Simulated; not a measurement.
**Ionising uranium step by step, U⁸²⁺ to U⁸⁹⁺**

How much does each further electron of uranium cost? Each ion is computed in its NIST ground configuration. Each value is a difference of total energies (Δ-SCF).

Program: a radial shooting solver on a logarithmic mesh, Libxc functionals. Level of theory: scalar-relativistic Kohn-Sham, BLYP, spin-unpolarised, spherical densities, finite nucleus. These are calculated values, not measurements, unless marked.

**1. What is computed**

* element: uranium (Z = 92)
* charges: 82 to 89
* first configuration: [Ne]
* last configuration: [He] 2s1

The outer shells:

U⁸²⁺
```
[He] core
2s [↑↓]
2p [↑↓][↑↓][↑↓]
```

U⁸⁹⁺
```
[He] core
2s [↑ ]
```

In the logs a row gives level, spin channel, occupation and eigenvalue; Etot, Ekin, Encl (electron-nucleus), Eh (Hartree) and Exc are energies, all in hartree; err is the last residual, it the number of iterations.

**2. U⁸²⁺, [Ne]**

Settings of this run:

```text
Z 92
configuration [Ne] 3s0 3p0
relativity scalar-relativistic
functional b88,lyp
spin unpolarised
nucleus finite rms 5.8571 fm
c 137.035999084
```

Output:

```text
1s      1   2.0000       -4573.03249125
2s      1   2.0000       -1091.81477858
2p      1   6.0000        -959.07576868
3s      1   0.0000        -452.42063171
3p      1   0.0000        -414.19156473
Etot -18093.008926725342
Ekin 22501.52970349679
Encl -41472.764791566326
Eh 1061.6302652498287
Exc -183.4041039056363
err 3.717010490768841e-09
it 13
```

2p is the highest filled level (-26098 eV).

From the orbitals of this run (lengths in bohr):

```
level  occupation  energy (eV)      <r>  outermost maximum (interpolated)  90 % within  nodes
   1s           2      -124439  0.01364                           0.00813       0.0253      0
   2s           2       -29710  0.05657                            0.0480       0.0882      1
   2p           6       -26098  0.05244                            0.0408       0.0855      0
   3s           0     -12311.0   0.1375                             0.130        0.201      2
   3p           0     -11270.7   0.1385                             0.130        0.206      1
```

Radial density 4πr²ρ:

```
r (bohr)  4πr²ρ (e/bohr)
0.000607           10.84
0.000836           16.78
 0.00115           25.50
 0.00159           37.86
 0.00220           54.94
 0.00303           75.65
 0.00417           98.29
 0.00575           118.1
 0.00791           128.3
  0.0109           123.9
  0.0150           109.8
  0.0207           103.9
  0.0285           121.4
  0.0392           144.8
  0.0540           129.3
  0.0743           69.88
   0.102           18.86
   0.141           1.993
   0.194         0.05920
```

**3. U⁸³⁺, [He] 2s2 2p5**

Input: that of step 2 with these lines changed.

```diff
@@ -1,3 +1,3 @@
 Z 92
-configuration [Ne] 3s0 3p0
+configuration [He] 2s2 2p5
 relativity scalar-relativistic
```

Output:

```text
1s      1   2.0000       -4595.84001725
2s      1   2.0000       -1107.70273091
2p      1   5.0000        -975.62624296
Etot -17126.215025689064
Ekin 21450.781282254953
Encl -39298.56777011407
Eh 888.6361695351391
Exc -167.06470736509138
err 3.247971788992685e-09
it 13
```

Removing an electron from U⁸²⁺ costs 26308 eV. The top filled level is 2p, -26548 eV.

**4. U⁸⁴⁺, [He] 2s2 2p4**

Input: that of step 3 with these lines changed.

```diff
@@ -1,3 +1,3 @@
 Z 92
-configuration [He] 2s2 2p5
+configuration [He] 2s2 2p4 3s0 3p0
 relativity scalar-relativistic
```

Output:

```text
1s      1   2.0000       -4618.82701550
2s      1   2.0000       -1123.64549751
2p      1   4.0000        -992.24561496
3s      1   0.0000        -469.63128462
3p      1   0.0000        -431.53740654
Etot -16142.800476081986
Ekin 20381.083029545407
Encl -37104.21483433458
Eh 731.5523127188258
Exc -151.22098401163564
err 2.9769238076715717e-09
it 13
```

Removing an electron from U⁸³⁺ costs 26760 eV. 2p is the highest filled level (-27000 eV).

**5. U⁸⁵⁺, [He] 2s2 2p3**

Settings of this run:

```text
Z 92
configuration [He] 2s2 2p3
relativity scalar-relativistic
functional b88,lyp
spin unpolarised
nucleus finite rms 5.8571 fm
c 137.035999084
```

Output:

```text
1s      1   2.0000       -4641.98790601
2s      1   2.0000       -1139.62778040
2p      1   3.0000       -1008.91715013
Etot -15142.703475928018
Ekin 19292.3402155515
Encl -34889.737294157996
Eh 590.6427998560102
Exc -135.9491971775312
err 2.805034620279259e-09
it 13
```

Ionisation energy of U⁸⁴⁺: 27214 eV. 2p is the highest filled level (-27454 eV).

**6. U⁸⁶⁺, [He] 2s2 2p2**

Input: that of step 5 with these lines changed.

```diff
@@ -1,3 +1,3 @@
 Z 92
-configuration [He] 2s2 2p3
+configuration [He] 2s2 2p2 3s0 3p0
 relativity scalar-relativistic
```

Output:

```text
1s      1   2.0000       -4665.31458963
2s      1   2.0000       -1155.62636760
2p      1   2.0000       -1025.61558092
3s      1   0.0000        -487.14411146
3p      1   0.0000        -449.23017351
Etot -14125.883072072604
Ekin 18184.4826907257
Encl -32655.190884863216
Eh 466.17168462945745
Exc -121.34656256454562
err 2.6752007667075428e-09
it 13
```

Ionisation energy of U⁸⁵⁺: 27669 eV. The top filled level is 2p, -27908 eV.

**7. U⁸⁷⁺, [He] 2s2 2p1**

Settings of this run:

```text
Z 92
configuration [He] 2s2 2p1
relativity scalar-relativistic
functional b88,lyp
spin unpolarised
nucleus finite rms 5.8571 fm
c 137.035999084
```

Output:

```text
1s      1   2.0000       -4688.79443725
2s      1   2.0000       -1171.60311227
2p      1   1.0000       -1042.29961434
Etot -13092.33117272703
Ekin 17057.479724566125
Encl -30400.670674391775
Eh 358.4028989231073
Exc -107.54312182448615
err 2.5458081507082392e-09
it 13
```

Removing an electron from U⁸⁶⁺ costs 28124 eV. Highest occupied level: 2p at -28362 eV.

**8. U⁸⁸⁺, [He] 2s2**

Input: that of step 7 with these lines changed.

```diff
@@ -1,3 +1,3 @@
 Z 92
-configuration [He] 2s2 2p1
+configuration [He] 2s2
 relativity scalar-relativistic
```

Output:

```text
1s      1   2.0000       -4712.40538981
2s      1   2.0000       -1187.48735479
Etot -12042.097025182347
Ekin 15911.370771255431
Encl -28126.342218405025
Eh 267.60022838408946
Exc -94.72580641684401
err 2.32977298594996e-09
it 13
```

Ionisation energy of U⁸⁷⁺: 28578 eV. The top filled level is 2s, -32313 eV.

**9. U⁸⁹⁺, [He] 2s1**

Input: that of step 8 with these lines changed.

```diff
@@ -1,3 +1,3 @@
 Z 92
-configuration [He] 2s2
+configuration [He] 2s1 2p0 3s0
 relativity scalar-relativistic
```

Output:

```text
1s      1   2.0000       -4735.14111204
2s      1   1.0000       -1202.35945046
2p      1   0.0000       -1074.35880587
3s      1   0.0000        -514.16818560
Etot -10847.399713391329
Ekin 14419.860235964854
Encl -25381.44529592167
Eh 196.4234654539738
Exc -82.23811888848759
err 2.158197904621765e-09
it 13
```

E(U⁸⁹⁺) − E(U⁸⁸⁺) = 32509 eV. The top filled level is 2s, -32718 eV.

**10. All runs together**

```
species  configuration  Δ-SCF (eV)  −ε(HOMO) (eV)       NIST (eV)  error (%)
   U⁸²⁺           [Ne]       26308          26098  25260 (theory)       +4.1
   U⁸³⁺   [He] 2s2 2p5       26760          26548  25680 (theory)       +4.2
   U⁸⁴⁺   [He] 2s2 2p4       27214          27000  26150 (theory)       +4.1
   U⁸⁵⁺   [He] 2s2 2p3       27669          27454  26590 (theory)       +4.1
   U⁸⁶⁺   [He] 2s2 2p2       28124          27908  31060 (theory)       -9.5
   U⁸⁷⁺   [He] 2s2 2p1       28578          28362  31640 (theory)       -9.7
   U⁸⁸⁺       [He] 2s2       32509          32313  32400 (theory)       +0.3
```

In words: Reference values: NIST Atomic Spectra Database (exp. measured, semi-emp. semi-empirical, theory a theoretical value adopted there). Per unit of the charge left behind, the cost jumps most at U⁸⁸⁺ ([He] 2s2): from 28578 to 32509 eV. There the highest level belongs to another shell. Minus the highest eigenvalue gives 99 to 99 % of the Δ-SCF value along the ladder. Spin polarisation and multiplet splitting are left out, so open shells lie too high by an amount that depends on their filling. Spin-orbit splitting is averaged out at the scalar-relativistic level.

Run times: 8 timed runs behind this needed 0.05 to 8.2 s of wall time each (median 0.07 s), on one thread (processor not recorded).
